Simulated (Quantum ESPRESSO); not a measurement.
Si2Ru: equation of state with PBEsol

Si2Ru:

```
Ru Si
1.0
     0.00000    2.84129    2.84129
     2.84129    0.00000    2.84129
     2.84129    2.84129    0.00000
Ru Si
1 2
Direct
  0.00000 0.00000 0.00000
  0.75000 0.75000 0.75000
  0.25000 0.25000 0.25000
```

The cell comes from a database or a generator and needn't be the stable form of this composition.

- Program: Quantum ESPRESSO 7.5
- Task: equation of state
- Functional: PBEsol
- Potentials or basis: GBRV 1.5 PBEsol
- Cutoff: 612 eV
- Density cutoff: 4898 eV
- k mesh: 8 × 8 × 8
- Occupations: fermi-dirac, width 0.05 eV
- Spin: no spin polarisation
- Mixing beta: 0.5
- Most SCF iterations: 120
- SCF threshold: 6e-10 Ry

The equilibrium volume is 14.84 Å³/atom and the bulk modulus is 187 GPa. The pressure derivative of the bulk modulus is 5.8.

Energy against volume, from the lowest point:
```tsv
volume (Å³/atom)	energy (meV/atom)
14.374	8.53
14.680	0.34
14.986	0.00
15.292	6.64
15.598	19.32
15.903	37.11
16.209	59.43
```

All runs of the series together: 88 s on 2 threads of Intel(R) Xeon(R) Platinum 8375C CPU @ 2.90GHz (Ice Lake) (shared host).
